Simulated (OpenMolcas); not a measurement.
**Ho²⁺ among point charges: CASSCF levels and susceptibility**

How does a field of 8 point charges split the states of Ho²⁺, and what χT follows?

Method: state-averaged CASSCF, spin-orbit coupling by RASSI with atomic mean-field integrals. Code: OpenMolcas 26.06.

## 1. The atom as given

* Species: Ho²⁺ (holmium, Z = 67, 65 electrons)
* Basis: ANO-RCC-VTZP [8s7p5d3f2g1h], 104 functions
* Scalar Hamiltonian: DKH2, point nucleus
* Inactive shells: 1s 2s 2p 3s 3p 3d 4s 4p 4d 5s 5p
* Active space: 11 electrons in 7 orbitals (4f)
* Some configurations of this space: 4f¹¹
* Orbitals: optimised for the highest spin of each parity, averaged over all roots

Outer shells as boxes (Hund's rule):

4f11
```
4f [↑↓][↑↓][↑↓][↑↓][↑ ][↑ ][↑ ]
```

The ion sits among 8 point charges of -1 e arranged as a hexagonal bipyramid (D6h), 2.84 Å from the ion, with the axial distance 2.670 Å.

The work runs as a chain of OpenMolcas steps in one folder; each step below is one input file. Labels, J, g values, rates, χT and fits are worked out afterwards by a script from the matrices that RASSI stores. The input lists half of the charges; inversion (Group=XYZ) makes the rest.

## 2. GATEWAY and SEWARD: basis and integrals

a.inp

```
&GATEWAY
Coord
1

Ho 0.0 0.0 0.0
Basis=ANO-RCC-VTZP
Group=XYZ
NoMove
AngMom=0.0 0.0 0.0
AMFI
XField
4 Angstrom 0
2.840000 0.000000 0.000000 -1.000000
1.420000 2.459512 0.000000 -1.000000
1.420000 -2.459512 0.000000 -1.000000
0.000000 0.000000 2.669600 -1.000000
&SEWARD
```

On the command line:

```sh
> OMP_NUM_THREADS=1 MOLCAS_MEM=2252 MOLCAS_PROJECT=a pymolcas a.inp > a.log
```

Log:

```text
Basis set label: HO.ANO-RCC...8S7P5D3F2G1H.

      Electronic valence basis set:
      ------------------
      Associated Effective Charge  67.000000 au
      Associated Actual Charge     67.000000 au
      Nuclear Model: Point charge

      Shell  nPrim  nBasis  Cartesian Spherical Contaminant
         s      25       8        X
         p      22       7        X
         d      15       5                 X
         f      11       3                 X
         g       4       2                 X
         h       2       1                 X
                  Relativistic Douglas-Kroll-Hess integrals:
                    - DKH order of Hamiltonian: 2
                    - DKH order of Properties : 0
                  Atomic mean-field integrals
```

## 3. CASSCF: quartets of odd parity, 35 roots

a.inp

```
&RASSCF
FileOrb=start.orb
Symmetry=2
Spin=4
nActEl=11 0 0
Inactive=15 12
Ras2=0 7
CIRoot=35 35 1
SDav=35
CIMx=300
Iter=120 100
PrWF=0.3
OrbListing=Nothing
MaxOrb=0
>>> COPY $Project.JobIph JOB001
```

On the command line:

```sh
> OMP_NUM_THREADS=1 MOLCAS_MEM=2252 MOLCAS_PROJECT=a pymolcas a.inp > a.log
```

start.orb holds the contracted functions of the basis, ordered by shell, or the orbitals of the step before.

Log, cut to the lines that bear on the results:

```text
[...]
      Number of active orbitals                  7
[...]
      Spin quantum number                      1.5
[...]
      Active orbitals                            0   7
[...]
      Number of CSFs                            35
      Number of root(s) required                35
[...]
      Convergence after 12 iterations
[...]
      Natural orbitals and occupation numbers for root  1
      sym 2:   1.552041   1.447959   1.999999   1.002565   1.997435   1.551115   1.448886
      Natural orbitals and occupation numbers for root  2
      sym 2:   1.552045   1.551117   1.997435   1.002565   1.999999   1.447956   1.448883
      Natural orbitals and occupation numbers for root  3
      sym 2:   1.644158   1.720988   1.550438   1.771483   1.449557   1.507529   1.355846
::    RASSCF root number  1 Total energy: -12607.28485596
::    RASSCF root number  2 Total energy: -12607.28485596
::    RASSCF root number  3 Total energy: -12607.28471363
[...]
::    RASSCF root number 27 Total energy: -12607.16398872
::    RASSCF root number 28 Total energy: -12607.16398872
::    RASSCF root number 29 Total energy: -12607.16385817
::    RASSCF root number 30 Total energy: -12607.16373848
```

## 4. CASSCF: doublets of odd parity, 112 roots

a.inp

```
&RASSCF
FileOrb=start.orb
Symmetry=2
Spin=2
nActEl=11 0 0
Inactive=15 12
Ras2=0 7
CIRoot=112 112 1
SDav=112
CIMx=300
Iter=120 100
PrWF=0.3
OrbListing=Nothing
MaxOrb=0
CIOnly
>>> COPY $Project.JobIph JOB002
```

Log, cut to the lines that bear on the results:

```text
[...]
      Number of active orbitals                  7
[...]
      Spin quantum number                      0.5
[...]
      Active orbitals                            0   7
[...]
      Number of CSFs                           112
      Number of root(s) required               112
[...]
      Natural orbitals and occupation numbers for root  1
      sym 2:   1.554526   1.551998   1.616155   1.551998   1.616155   1.560717   1.548450
      Natural orbitals and occupation numbers for root  2
      sym 2:   1.553917   1.564417   1.592834   1.614557   1.588817   1.539614   1.545845
      Natural orbitals and occupation numbers for root  3
      sym 2:   1.545909   1.567113   1.588846   1.537885   1.592821   1.613590   1.553836
::    RASSCF root number  1 Total energy: -12607.20980353
::    RASSCF root number  2 Total energy: -12607.20976900
::    RASSCF root number  3 Total energy: -12607.20976900
[...]
::    RASSCF root number 27 Total energy: -12607.17154300
::    RASSCF root number 28 Total energy: -12607.17154300
::    RASSCF root number 29 Total energy: -12607.17109321
::    RASSCF root number 30 Total energy: -12607.17107474
```

CIOnly: the orbitals of an earlier block are kept, and only the CI is solved.

## 5. RASSI: spin-orbit coupling between the states

a.inp

```
&RASSI
NrOfJobIphs=2 35 73
1 2 3 4 5 6 7 8 9 10 11 12 13 14 15 16 17 18 19 20 21 22 23 24 25 26 27
28 29 30 31 32 33 34 35
1 2 3 4 5 6 7 8 9 10 11 12 13 14 15 16 17 18 19 20 21 22 23 24 25 26 27
28 29 30 31 32 33 34 35 36 37 38 39 40 41 42 43 44 45 46 47 48 49 50 51
52 53 54 55 56 57 58 59 60 61 62 63 64 65 66 67 68 69 70 71 72 73
IphNames
JOB001
JOB002
EJob
SpinOrbit
DIPRint=1.0
SOCoupling=1000.0
Subsets=2
Property=9
'ANGMOM' 1 'ANGMOM' 2 'ANGMOM' 3 'MLTPL  1' 1 'MLTPL  1' 2 'MLTPL  1' 3
'AMFI' 1 'AMFI' 2 'AMFI' 3
SOProperty=3
'ANGMOM' 1 'ANGMOM' 2 'ANGMOM' 3
```

On the command line:

```sh
> OMP_NUM_THREADS=1 MOLCAS_MEM=2252 MOLCAS_PROJECT=a pymolcas a.inp > a.log
```

Log:

```text
SPIN-FREE ENERGIES:
  (Shifted by EMIN (a.u.) =     -12607.2848559601)

 SF State       Relative EMIN(au)   Rel lowest level(eV)    D:o, cm**(-1)      L_eff

     1             0.0000000000        0.0000000000              0.0000         6.0
     2             0.0000000000        0.0000000000              0.0000         6.0
     3             0.0001423307        0.0038730168             31.2380         6.0
     4             0.0001423307        0.0038730168             31.2380         6.0
     5             0.0003330298        0.0090622018             73.0916         6.0
     6             0.0003379715        0.0091966720             74.1762         6.0
     7             0.0003485739        0.0094851794             76.5031         6.0
     8             0.0005682268        0.0154622397            124.7114         6.0
     9             0.0007480270        0.0203548506            164.1729         6.0
    10             0.0007480270        0.0203548506            164.1729         6.0
    11             0.0009140526        0.0248726380            200.6114         6.0
    12             0.0009140526        0.0248726380            200.6114         6.0
    13             0.0009731911        0.0264818779            213.5907         6.0
    36             0.0750524342        2.0422807765          16472.1053         5.0
    37             0.0750869575        2.0432202016          16479.6823         5.0
    38             0.0750869575        2.0432202016          16479.6823         5.0
    39             0.0751737579        2.0455821625          16498.7328         5.0
    40             0.0751737579        2.0455821625          16498.7328         5.0
    41             0.0752580000        2.0478745058          16517.2218         5.0
    42             0.0752689579        2.0481726851          16519.6268         5.0
    43             0.0752689579        2.0481726851          16519.6268         5.0
    44             0.0752871367        2.0486673555          16523.6166         5.0
    45             0.0753239989        2.0496704289          16531.7069         5.0
    46             0.0753239989        2.0496704289          16531.7069         5.0
    14             0.0764819029        2.0811786004          16785.8374         3.0
    15             0.0764819029        2.0811786004          16785.8374         3.0
    16             0.0765968057        2.0843052659          16811.0557         3.0
    17             0.0765968057        2.0843052659          16811.0557         3.0
    18             0.0768134068        2.0901992805          16858.5941         3.0
    19             0.0768510436        2.0912234316          16866.8545         0.0
    20             0.0774303605        2.1069874474          16993.9998         3.0
    21             0.0775520665        2.1102992366          17020.7112         3.0
    47             0.0996472398        2.7115395317          21870.0412         4.0
    48             0.0997602737        2.7146153389          21894.8493         4.0
    49             0.0997602737        2.7146153389          21894.8493         4.0
    50             0.1000373352        2.7221545680          21955.6573         4.0
    51             0.1000373352        2.7221545680          21955.6573         4.0
    52             0.1003561125        2.7308289391          22025.6208         4.0
    53             0.1003589557        2.7309063080          22026.2448         4.0
    54             0.1004815600        2.7342425385          22053.1533         4.0
Eigenvalues of complex Hamiltonian:
   -----------------------------------
  (Shifted by EMIN (a.u.) =     -12607.2848559601)

 SO State       Relative EMIN(au)   Rel lowest level(eV)    D:o, cm**(-1)     J-value

     1            -0.0307709434        0.0000000000              0.0000         4.2
     2            -0.0307709434        0.0000000000              0.0000         4.2
     3            -0.0307269337        0.0011975656              9.6590         5.3
     4            -0.0307269337        0.0011975656              9.6590         5.3
     5            -0.0305450229        0.0061476106             49.5838         6.1
     6            -0.0305450229        0.0061476106             49.5838         6.1
     7            -0.0305082187        0.0071491037             57.6614         2.3
     8            -0.0305082187        0.0071491037             57.6614         2.3
     9            -0.0303369611        0.0118092600             95.2481         6.7
    10            -0.0303369611        0.0118092600             95.2481         6.7
    11            -0.0300841953        0.0186873670            150.7238         7.1
    12            -0.0300841953        0.0186873670            150.7238         7.1
    13            -0.0299525016        0.0222709351            179.6272         7.3
    14            -0.0299525016        0.0222709351            179.6272         7.3
    15            -0.0298788300        0.0242756416            195.7963         7.5
    16            -0.0298788300        0.0242756416            195.7963         7.5
    17            -0.0054524090        0.6889524170           5556.7760         3.8
    18            -0.0054524090        0.6889524170           5556.7760         3.8
    19            -0.0053544847        0.6916170753           5578.2679         4.9
    20            -0.0053544847        0.6916170753           5578.2679         4.9
    21            -0.0053196261        0.6925656255           5585.9185         2.1
    22            -0.0053196261        0.6925656255           5585.9185         2.1
    23            -0.0051658958        0.6967488403           5619.6584         5.6
    24            -0.0051658958        0.6967488403           5619.6584         5.6
    25            -0.0049529422        0.7025436029           5666.3963         6.0
    26            -0.0049529422        0.7025436029           5666.3963         6.0
    27            -0.0047943128        0.7068601293           5701.2114         6.3
    28            -0.0047943128        0.7068601293           5701.2114         6.3
    29            -0.0047067435        0.7092430108           5720.4307         6.5
    30            -0.0047067435        0.7092430108           5720.4307         6.5
    31             0.0108359309        1.1321807277           9131.6534         3.5
    32             0.0108359309        1.1321807277           9131.6534         3.5
    33             0.0108814196        1.1334185362           9141.6370         1.9
    34             0.0108814196        1.1334185362           9141.6370         1.9
    35             0.0109708422        1.1358518510           9161.2630         4.4
    36             0.0109708422        1.1358518510           9161.2630         4.4
    37             0.0111577699        1.1409384111           9202.2889         4.9
    38             0.0111577699        1.1409384111           9202.2889         4.9
    39             0.0113141240        1.1451930235           9236.6046         5.3
    40             0.0113141240        1.1451930235           9236.6046         5.3
    41             0.0114017365        1.1475770814           9255.8334         5.5
Weights of the five most important spin-orbit-free states for each spin-orbit state.

 SO State  Total energy (au)           Spin-free states, spin, and weights
 -------------------------------------------------------------------------------------------------------
    1        -0.030771       2 1.5  0.3915    1 1.5  0.3915    5 1.5  0.0995    6 1.5  0.0923   57 0.5  0.0096
    2        -0.030771       2 1.5  0.3915    1 1.5  0.3915    5 1.5  0.0995    6 1.5  0.0923   57 0.5  0.0096
    3        -0.030727       3 1.5  0.2990    4 1.5  0.2990    1 1.5  0.1694    2 1.5  0.1694    6 1.5  0.0174
    4        -0.030727       3 1.5  0.2990    4 1.5  0.2990    1 1.5  0.1694    2 1.5  0.1694    6 1.5  0.0174
    5        -0.030545       7 1.5  0.2482    8 1.5  0.2129    3 1.5  0.2128    4 1.5  0.2128    2 1.5  0.0406
    6        -0.030545       7 1.5  0.2482    8 1.5  0.2129    3 1.5  0.2128    4 1.5  0.2128    2 1.5  0.0406
    7        -0.030508       6 1.5  0.4907    5 1.5  0.4833   59 0.5  0.0100   58 0.5  0.0100   13 1.5  0.0025
    8        -0.030508       6 1.5  0.4907    5 1.5  0.4833   59 0.5  0.0100   58 0.5  0.0100   13 1.5  0.0025
    9        -0.030337       7 1.5  0.3228   10 1.5  0.1601    9 1.5  0.1601    8 1.5  0.1286    4 1.5  0.0879
   10        -0.030337       7 1.5  0.3228   10 1.5  0.1601    9 1.5  0.1601    8 1.5  0.1286    4 1.5  0.0879
   11        -0.030084       9 1.5  0.2470   10 1.5  0.2470    8 1.5  0.2179   11 1.5  0.1151   12 1.5  0.1151
   12        -0.030084       9 1.5  0.2470   10 1.5  0.2470    8 1.5  0.2179   11 1.5  0.1151   12 1.5  0.1151
```

Time for these steps: 35 s (1 thread of Arm Neoverse V1, shared host).

States without spin-orbit coupling:

| state | degeneracy | E (cm-1) | free-ion L (%) |
| --- | --- | --- | --- |
| quartet | 2 | 0 | I (100) |
| quartet | 2 | 31 | I (100) |
| quartet | 1 | 73 | I (100) |
| quartet | 1 | 74 | I (100) |
| quartet | 1 | 77 | I (100) |
| quartet | 1 | 125 | I (100) |
| quartet | 2 | 164 | I (100) |
| quartet | 2 | 201 | I (100) |
| quartet | 1 | 214 | I (100) |
| doublet | 1 | 16472 | H (100) |
| doublet | 2 | 16480 | H (100) |
| doublet | 2 | 16499 | H (100) |
| doublet | 1 | 16517 | H (100) |
| doublet | 2 | 16520 | H (100) |
| doublet | 1 | 16524 | H (100) |
| doublet | 2 | 16532 | H (100) |
| quartet | 2 | 16786 | F (100) |
| quartet | 2 | 16811 | F (100) |
| quartet | 1 | 16859 | F (100) |
| quartet | 1 | 16867 | S (100) |
| quartet | 1 | 16994 | F (100) |
| quartet | 1 | 17021 | F (100) |
| doublet | 1 | 21870 | G (100) |
| doublet | 2 | 21895 | G (100) |

With spin-orbit coupling:

```csv
E (cm-1),Degeneracy,2S+1,J,abs mJ (%),g
0.0,2,4,7.50,13/2 (100),0.58 0.58 15.50
9.7,2,4,7.50,11/2 (99),0.56 0.56 13.06
49.6,2,4,7.50,9/2 (98),0.00 0.00 10.50
57.7,2,4,7.50,15/2 (100),0.00 0.00 17.88
95.2,2,4,7.50,7/2 (90),5.29 5.29 6.96
150.7,2,4,7.50,5/2 (90),4.56 5.29 5.29
179.6,2,4,7.50,3/2 (99),0.00 0.00 3.41
195.8,2,4,7.50,1/2 (99),1.16 9.56 9.56
5557,2,4,6.50,11/2 (100),0.01 0.01 12.19
5578,2,4,6.50,9/2 (100),0.00 0.00 9.93
5586,2,4,6.50,13/2 (100),0.01 0.01 14.38
5620,2,4,6.50,7/2 (98),2.04 2.04 7.44
5666,2,4,6.50,5/2 (98),2.03 2.03 5.22
5701,2,4,6.50,3/2 (100),0.00 0.00 3.27
5720,2,4,6.50,1/2 (100),1.09 7.74 7.74
9132,2,4,5.50,9/2 (100),0.00 0.00 8.82
9142,2,4,5.50,11/2 (100),0.00 0.00 10.73
9161,2,4,5.50,7/2 (99),0.99 0.99 6.75
9202,2,4,5.50,5/2 (99),0.97 0.97 4.77
9237,2,4,5.50,3/2 (100),0.00 0.00 2.92
9256,2,4,5.50,1/2 (100),0.97 5.85 5.85
11615,2,4,4.50,7/2 (94),1.50 1.50 4.82
11647,2,4,4.50,9/2 (98),0.00 0.00 6.78
11672,2,4,4.50,5/2 (94),1.49 1.49 3.31
```

The table of states holds 24 of 69 computed; the rest, higher up, is left out. Principal g values are given for doublets only; a zero marks a field direction without first-order Zeeman splitting.

Powder χT (cm³ K/mol): 8.33 at 2 K, 9.21 at 5 K, 9.80 at 10 K, 10.37 at 20 K, 11.03 at 50 K, 11.30 at 100 K, 11.37 at 150 K, 11.40 at 200 K, 11.42 at 250 K, 11.43 at 300 K.

Stevens parameters of the J = 15/2 multiplet, 196 cm⁻¹ wide (cm⁻¹): B20 = -9.903e-01, B40 = 3.974e-03, B60 = 4.807e-06, B66 = 1.466e-04.

## 6. Summary of results

| quantity | value |
| --- | --- |
| method | CASSCF |
| spin-free ground state | quartet, 2-fold in its orbital part |
| first state of the same spin within the active space | quartet at 31.2 cm⁻¹ |
| lowest level | 2-fold, g = 0.58, 0.58, 15.50 |
| next level | 9.7 cm⁻¹ |
| χT at 300 K | 11.43 cm³ K/mol |
| effective moment at 300 K | 9.56 μB |

**Reading.** The spin-free ground state (quartet) comes to 100 % from free-ion I terms and keeps the highest spin of the shell. The doublets rest on orbitals optimised for another spin in at least one step, which raises them against the optimised states. Not all states of the active space went into the spin-orbit step. High states of lower spin are left out of the spin-orbit mixing, and CASSCF puts spin-flip levels too high. This is an electrostatic model: the charges have no orbitals.
